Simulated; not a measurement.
# In3Cu: sliding across a plane, part 3 of 3

This session takes In3Cu and sets out to relax the cell and slide the crystal rigidly across a (1 1 0) plane.

DFT PBE, scalar-relativistic, plane waves, PAW. Earlier steps stand in the parts before.

### Step 9. f = 0.100

The input, input.yaml:

```yaml
crystal:
  lattice:
    - [0.0, 0.0, -4.4976159298]
    - [-4.4976159298, 4.4976159298, 0.0]
    - [8.9952318595, 8.9952318595, -0.449761593]
  atoms:
    - { symbol: In, position: [0.49375, 0.25, 0.0625] }
    - { symbol: In, position: [0.46875, 0.75, 0.3125] }
    - { symbol: In, position: [0.44375, 0.25, 0.5625] }
    - { symbol: In, position: [0.41875, 0.75, 0.8125] }
    - { symbol: In, position: [0.46875, 0.25, 0.3125] }
    - { symbol: In, position: [0.44375, 0.75, 0.5625] }
    - { symbol: In, position: [0.41875, 0.25, 0.8125] }
    - { symbol: In, position: [0.49375, 0.75, 0.0625] }
    - { symbol: In, position: [-0.01875, 0.0, 0.1875] }
    - { symbol: In, position: [-0.04375, 0.5, 0.4375] }
    - { symbol: In, position: [-0.06875, 0.0, 0.6875] }
    - { symbol: In, position: [-0.09375, 0.5, 0.9375] }
    - { symbol: Cu, position: [0.98125, 0.5, 0.1875] }
    - { symbol: Cu, position: [0.95625, 0.0, 0.4375] }
    - { symbol: Cu, position: [0.93125, 0.5, 0.6875] }
    - { symbol: Cu, position: [0.90625, 0.0, 0.9375] }
basis:
  ecutwfc: 420
kpoints:
  mp_grid: { grid: [10, 8, 4] }
hamiltonian:
  xc: pbe
scf:
  occupations: { method: gaussian, width: 0.15 }
output:
  forces: true
  stress: true
  eigenvalues: true
```

On the command line:

```
dft run input.yaml --threads 2 --pin off --max-ram 5120MiB --backend cpu --events-out ev --progress --plain --runs-dir out
```

Standard output:

```text
Warning: RAYON_NUM_THREADS=2 ignored (pool sized by the plan → 2); use --threads N
Engine: dft, aarch64-unknown-linux-gnu
Pseudopotentials: kind: paw
Pseudopotential: In, paw, valence charge 13, recommended cutoff 420 eV (normal), In.paw
Pseudopotential: Cu, paw, valence charge 19, recommended cutoff 420 eV (normal), Cu.paw
Functional definition: PBE
  parameter kappa = 0.804
  parameter beta = 0.06672455060314922
  exchange = pbe_x(kappa = kappa, mu = beta*pi^2/3)
  correlation = pbe_c(beta = beta)
Crystal: 16 atoms, lattice volume = 363.921 Å³
Basis set: ecut = 420 eV, 7103 PW (Γ), exchange–correlation on 64×90×180 points (8 copies of the dense FFT grid, shifted against one another)
Bands: 140, of which v1, the nominal top of the filled ones, is band 116 counted from 1 (115 counted from 0)
Symmetry: 2 space group operations
Space group: Pm (ITA 6), of the structure as read, at distance tolerance 7.1e-5 Å
k-points: 110 of 320 (time reversal used)
Non-local potential: In, projectors of the file, l = 0: 2, l = 1: 2, l = 2: 2, l = 3: 2
Non-local potential: Cu, projectors of the file, l = 0: 3, l = 1: 2, l = 2: 3, l = 3: 1
PAW form: soft (Blöchl's): semilocal exchange-correlation on the pseudo side does not see the compensation charge
PAW one-centre angular grid: In, 590 points (default); XC on 64 Gauss nodes
PAW one-centre angular grid: Cu, 590 points (default); XC on 64 Gauss nodes
Initial density: superposition of atomic densities (neutral atoms: chi_scale 0, normalization atom), corrected by the library's trained network
Initial wavefunctions: pseudopotential atomic-orbital guess
Functional: x = pbe(κ = 0.804, μ = 0.2195149727645171), c = pbe(β = 0.06672455060314922)
SCF iter   1: F=—  HF=-93671.852591 eV  |F-HF|=—  |Δ(HF+E_count)|=         —  Δρ=1.09e-3  dr2=6.54e-3  ethr=1.77e-3  ⟨swp⟩=6.4  Hψ=57354  notcnv=0  defer=140
preconditioner: auto → Kerker (q_TF=auto, 2.531 Å⁻¹)  [metal: Δε(μ)=0.017 eV  Ē_g=13.279 eV  σ=0.150 eV  W_gap=0.06  n_scr=100 (ndim 8)  ℏωp=27.5 eV  f_vac=0.000  D(μ)=6.63/eV (n_scr^D=42)]
SCF iter   2: F=—  HF=-93671.854135 eV  |F-HF|=—  |Δ(HF+E_count)|=   1.54e-3  Δρ=7.24e-4  dr2=4.00e-3  ethr=2.82e-6  ⟨swp⟩=2.1  Hψ=27921  notcnv=0  defer=140
SCF iter   3: F=—  HF=-93671.853983 eV  |F-HF|=—  |Δ(HF+E_count)|=   1.52e-4  Δρ=6.13e-4  dr2=1.63e-3  ethr=1.72e-6  ⟨swp⟩=2.0  Hψ=18048  notcnv=0  defer=140
SCF iter   4: F=—  HF=-93671.853775 eV  |F-HF|=—  |Δ(HF+E_count)|=   2.09e-4  Δρ=1.08e-4  dr2=4.41e-5  ethr=7.01e-7  ⟨swp⟩=2.0  Hψ=18136  notcnv=0  defer=140
SCF iter   5: F=—  HF=-93671.853875 eV  |F-HF|=—  |Δ(HF+E_count)|=   1.00e-4  Δρ=6.01e-5  dr2=1.17e-5  ethr=1.90e-8  ⟨swp⟩=2.0  Hψ=26157  notcnv=0  defer=140
SCF iter   6: F=—  HF=-93671.853876 eV  |F-HF|=—  |Δ(HF+E_count)|=   6.55e-7  Δρ=1.90e-5  dr2=2.22e-6  ethr=5.04e-9  ⟨swp⟩=2.0  Hψ=26490  notcnv=0  defer=140
SCF iter   7: F=—  HF=-93671.853876 eV  |F-HF|=—  |Δ(HF+E_count)|=   1.98e-7  Δρ=1.79e-5  dr2=8.96e-7  ethr=9.55e-10  ⟨swp⟩=2.0  Hψ=26499  notcnv=0  defer=140
SCF iter   8: F=—  HF=-93671.853876 eV  |F-HF|=—  |Δ(HF+E_count)|=   1.71e-7  Δρ=4.97e-6  dr2=1.40e-7  ethr=3.86e-10  ⟨swp⟩=2.0  Hψ=26457  notcnv=0  defer=140
SCF iter   9: F=-93671.853876 eV  HF=-93671.853876 eV  |F-HF|=4.66e-9  |Δ(HF+E_count)|=   1.27e-8  Δρ=6.18e-7  dr2=5.13e-9  ethr=4.31e-11  ⟨swp⟩=8.4  Hψ=61310  notcnv=0
SCF 1 converged in 9 iterations: F = -93671.853876 eV  dr2 = 5.13e-9
SCF converged after 9 iterations
Free energy (F): -93671.853876 eV
Harris-Foulkes:  -93671.853876 eV  (|F-HF|=4.66e-9)
Internal energy: -93671.779410 eV  (E = F + TS)
E sigma→0 (E₀):  -93671.816643 eV
Entropy (-TS):   -0.074466 eV (-4.654 meV/atom)
Fermi energy:    11.013743 eV
--- Per-component energies (eV) ---
  E_band       = -2022.000184
  E_kinetic    = 4099.433695
  E_local      = -33527.604155  (includes V_loc(G=0)·N_el)
  E_nonlocal   = 5987.512370
  E_hartree    = 14267.708837
  E_xc         = -2940.441083
  E_vxc        = -1649.807515  (∫ρ·V_xc dr)
  E_paw        = -56517.182208  (= ΣΔE_a)
  E_vpaw       = -5466.952849  (= ΣTr[D̂ρ^β])
  E_aug_tail   = 0.001514  (compensation charges beyond the density's cutoff)
  E_ewald      = -25041.208379
  E_smearing   = -0.074466  (= −TS)
  E_closure    = 0.000000  (closes the sum)
  Σ components = -93671.853876   (vs F -93671.853876, Δ=0.00e0)
--- Forces (eV/Å), atoms counted from 1 ---
  atom   1  In     0.33230142     0.08220448     0.51835328
  atom   2  In    -0.00576115    -0.00518046    -0.02568648
  atom   3  In     0.00618084     0.00594289     0.00589487
  atom   4  In     0.02596418     0.01038283     0.11665410
  atom   5  In    -0.00518046    -0.00576115    -0.02568648
  atom   6  In     0.00594289     0.00618084     0.00589487
  atom   7  In     0.01038283     0.02596418     0.11665410
  atom   8  In     0.08220448     0.33230142     0.51835328
  atom   9  In    -0.00201578    -0.00201578    -0.06777330
  atom  10  In    -0.00347367    -0.00347367    -0.00166403
  atom  11  In    -0.00360360    -0.00360360     0.01298690
  atom  12  In    -0.35850015    -0.35850015    -1.06250820
  atom  13  Cu    -0.00818333    -0.00818333    -0.05705904
  atom  14  Cu    -0.00761505    -0.00761505    -0.00120414
  atom  15  Cu     0.00908202     0.00908202     0.02787625
  atom  16  Cu    -0.07772510    -0.07772510    -0.08108450
  max |Σ_I F_I| component: 1.48e-6 eV/Å
--- Stress (GPa, compression-positive) ---
        0.182232      -0.054461       0.254029
       -0.054461       0.182232       0.254029
        0.254029       0.254029       0.330957
  P = ⅓ Tr σ = 0.2318 GPa (2.318 kbar)
--- Band table (eV; the first three rows and the last of 110) ---
  k-point 0: bands = ["-101.2784", "-101.2082", "-101.2075", "-101.2058", "-58.6976", "-58.6735", "-58.6406", "-58.6030", "-58.6025", "-58.6022", "-58.6007", "-58.5997", "-58.5996", "-58.5991", "-58.5990", "-58.5947", "-4.0210", "-3.9903", "-3.9541", "-3.9306", "-3.8881", "-3.8629", "-3.8577", "-3.8497", "-3.8377", "-3.8172", "-3.7958", "-3.7680", "-3.7583", "-3.7537", "-3.7315", "-3.7174", "-3.6988", "-3.6853", "-3.6681", "-3.6657", "-3.6295", "-3.6155", "-3.6040", "-3.6003", "-3.5943", "-3.5868", "-3.5531", "-3.5429", "-3.5413", "-3.5352", "-3.5322", "-3.5120", "-3.5062", "-3.4993", "-3.4983", "-3.4902", "-3.4901", "-3.4749", "-3.4676", "-3.4585", "-3.4547", "-3.4389", "-3.4360", "-3.4301", "-3.4261", "-3.4153", "-3.4077", "-3.4074", "-3.4042", "-3.4015", "-3.3645", "-3.3580", "-3.3370", "-3.3106", "-3.2977", "-3.2881", "-3.2611", "-3.2258", "-3.2235", "-3.2078", "1.3830", "2.3395", "2.3766", "4.6513", "5.3289", "5.3467", "6.2296", "6.2601", "6.5589", "6.5926", "6.6834", "8.0010", "8.0369", "8.3343", "8.3736", "8.3953", "8.4064", "8.4326", "8.4412", "8.4915", "8.5292", "8.5944", "8.6011", "8.6021", "8.6251", "8.6768", "8.6980", "8.7021", "8.7554", "8.7892", "8.8328", "9.1723", "9.2098", "9.2787", "10.2167", "10.2683", "10.3212", "10.3877", "10.6960", "10.8482", "11.5330", "11.9259", "11.9302", "13.0611", "13.3037", "13.6464", "13.8445", "13.9861", "14.0340", "14.0854", "14.0936", "14.2458", "14.3496", "14.6695", "14.8039", "14.9120", "15.0607", "15.1676", "15.2531", "15.5245", "15.5496", "15.8818", "15.9434", "15.9555"]
  k-point 1: bands = ["-101.2784", "-101.2082", "-101.2075", "-101.2058", "-58.6976", "-58.6735", "-58.6406", "-58.6030", "-58.6025", "-58.6022", "-58.6007", "-58.5997", "-58.5996", "-58.5991", "-58.5990", "-58.5947", "-4.0200", "-3.9867", "-3.9446", "-3.9228", "-3.9006", "-3.8840", "-3.8809", "-3.8416", "-3.8295", "-3.8126", "-3.7900", "-3.7656", "-3.7486", "-3.7330", "-3.7203", "-3.7171", "-3.7056", "-3.6909", "-3.6697", "-3.6691", "-3.6516", "-3.6390", "-3.6172", "-3.6047", "-3.5755", "-3.5621", "-3.5571", "-3.5566", "-3.5382", "-3.5348", "-3.5199", "-3.5197", "-3.5069", "-3.5008", "-3.4996", "-3.4899", "-3.4831", "-3.4785", "-3.4694", "-3.4578", "-3.4450", "-3.4444", "-3.4326", "-3.4308", "-3.4217", "-3.4167", "-3.4121", "-3.4106", "-3.4029", "-3.3968", "-3.3733", "-3.3494", "-3.3309", "-3.3069", "-3.2949", "-3.2801", "-3.2519", "-3.2384", "-3.2333", "-3.2118", "1.4435", "1.9320", "2.9001", "4.2226", "5.4026", "5.5239", "5.8531", "6.1372", "6.7379", "7.0571", "7.0964", "7.8000", "7.9640", "8.2553", "8.3622", "8.3964", "8.4095", "8.4300", "8.4524", "8.4761", "8.5384", "8.5444", "8.5663", "8.5974", "8.6253", "8.6692", "8.7046", "8.7255", "8.7585", "8.7938", "8.8524", "8.9762", "8.9789", "9.3294", "9.6711", "10.0690", "10.4363", "10.7310", "10.8246", "11.2328", "11.8385", "11.9422", "12.5771", "12.8433", "12.9974", "13.0513", "13.6248", "13.7942", "14.0257", "14.0792", "14.1512", "14.1742", "14.3554", "14.5211", "14.7888", "15.0142", "15.1217", "15.3655", "15.5226", "15.5452", "15.7911", "15.8142", "15.8671", "16.1770"]
  k-point 2: bands = ["-101.2784", "-101.2082", "-101.2075", "-101.2058", "-58.6976", "-58.6736", "-58.6406", "-58.6030", "-58.6025", "-58.6022", "-58.6007", "-58.5997", "-58.5996", "-58.5991", "-58.5990", "-58.5947", "-4.0189", "-3.9825", "-3.9296", "-3.9101", "-3.9059", "-3.9013", "-3.8964", "-3.8781", "-3.8041", "-3.7899", "-3.7752", "-3.7726", "-3.7656", "-3.7313", "-3.6984", "-3.6963", "-3.6959", "-3.6830", "-3.6817", "-3.6773", "-3.6663", "-3.6595", "-3.6531", "-3.6080", "-3.5686", "-3.5659", "-3.5519", "-3.5503", "-3.5358", "-3.5220", "-3.5116", "-3.5065", "-3.5043", "-3.5011", "-3.4961", "-3.4916", "-3.4891", "-3.4848", "-3.4779", "-3.4730", "-3.4425", "-3.4415", "-3.4389", "-3.4263", "-3.4240", "-3.4194", "-3.4132", "-3.4069", "-3.4025", "-3.3864", "-3.3698", "-3.3588", "-3.3202", "-3.2996", "-3.2798", "-3.2680", "-3.2579", "-3.2566", "-3.2378", "-3.2187", "1.6085", "1.6449", "3.5189", "3.5626", "5.5573", "5.5860", "5.7801", "5.8091", "7.2742", "7.3206", "7.6095", "7.6441", "7.7826", "7.8181", "8.3579", "8.4140", "8.4145", "8.4211", "8.4339", "8.4629", "8.4887", "8.5188", "8.5580", "8.5905", "8.6254", "8.6648", "8.7088", "8.7639", "8.7818", "8.8093", "8.8206", "8.8360", "8.9691", "9.0226", "9.5995", "9.7849", "10.6005", "10.6055", "11.7567", "11.8313", "11.8805", "11.9977", "12.3419", "12.5065", "12.6403", "12.6869", "13.8108", "14.0710", "14.0953", "14.1485", "14.1885", "14.2061", "14.2532", "14.3872", "14.4279", "14.5763", "15.2093", "15.5367", "15.5797", "15.7936", "15.8441", "15.9312", "16.0601", "16.0798"]
  k-point 109: bands = ["-101.2784", "-101.2081", "-101.2074", "-101.2058", "-58.6976", "-58.6735", "-58.6406", "-58.6029", "-58.6025", "-58.6022", "-58.6007", "-58.5997", "-58.5996", "-58.5991", "-58.5990", "-58.5947", "-3.9360", "-3.8947", "-3.8070", "-3.7943", "-3.7685", "-3.7682", "-3.7442", "-3.7423", "-3.7390", "-3.7359", "-3.7253", "-3.7241", "-3.7146", "-3.6817", "-3.6809", "-3.6720", "-3.6685", "-3.6515", "-3.6499", "-3.6410", "-3.6370", "-3.6308", "-3.6208", "-3.6052", "-3.5980", "-3.5969", "-3.5898", "-3.5838", "-3.5615", "-3.5602", "-3.5332", "-3.5318", "-3.5284", "-3.5270", "-3.5241", "-3.5142", "-3.5107", "-3.5078", "-3.5063", "-3.5037", "-3.4883", "-3.4832", "-3.4813", "-3.4658", "-3.4429", "-3.4382", "-3.4335", "-3.4270", "-3.4265", "-3.4245", "-3.4228", "-3.4198", "-3.3994", "-3.3811", "-3.3807", "-3.3634", "-3.3448", "-3.3411", "-3.3348", "-3.3326", "4.0279", "4.1875", "4.2387", "4.2420", "5.0353", "5.0383", "5.0457", "5.0681", "6.1404", "6.2326", "6.2467", "6.3102", "7.4056", "7.4216", "7.4698", "7.4797", "8.3471", "8.3526", "8.3596", "8.4018", "8.4101", "8.4328", "8.4397", "8.4405", "8.6051", "8.6577", "8.6626", "8.6638", "8.7454", "8.7830", "8.7863", "8.7966", "8.8621", "8.8625", "8.8783", "8.8808", "10.8005", "10.8020", "10.8437", "10.8520", "11.7092", "11.7139", "11.7692", "11.7733", "12.8780", "12.9054", "12.9549", "12.9560", "13.8612", "13.8803", "13.8948", "13.8966", "14.6477", "14.6701", "14.6979", "14.7001", "15.4973", "15.4989", "15.5997", "15.6020", "16.5947", "16.6228", "16.6849", "16.6875"]
```

It took 6.6 min on 2 threads of Arm Neoverse V1, shared host.

The SCF converged, but the job hit its time limit in the analysis after it, so its record is incomplete and it isn't used below.

### Step 10. The scan collected

| point | energy above the reference (meV/cell) | pressure (GPa) | largest force (eV/Å) |
| --- | --- | --- | --- |
| f = 0.200 | 885.1 | 1.4 | 3.22 |
| f = 0.400 | 4101.5 | 5.7 | 9.66 |

### Step 11. Outcome

The summary covers parts 1 to 3. Changes of volume or cell count from the first structure of part 1.

| quantity | value |
| --- | --- |
| relaxed cell | a = 4.498 Å, b = 4.498 Å, c = 4.498 Å, α = 90.00°, β = 90.00°, γ = 90.00° |
| space group (0.01 Å) | Pm-3m (No. 221) |
| volume | 22.75 Å³/atom |
| formation energy (elements from runs with the same settings, not shown) | +0.17 eV/atom |
| points finished | 2 |
| costliest of them | 4101.5 meV/cell at f = 0.400 |
| step 4, run with ecutrho_ratio 6 (against step 3) | 0.0 meV/atom |

What this shows: Relaxation raised the volume by 1.0 %. No fit is made from so few points.
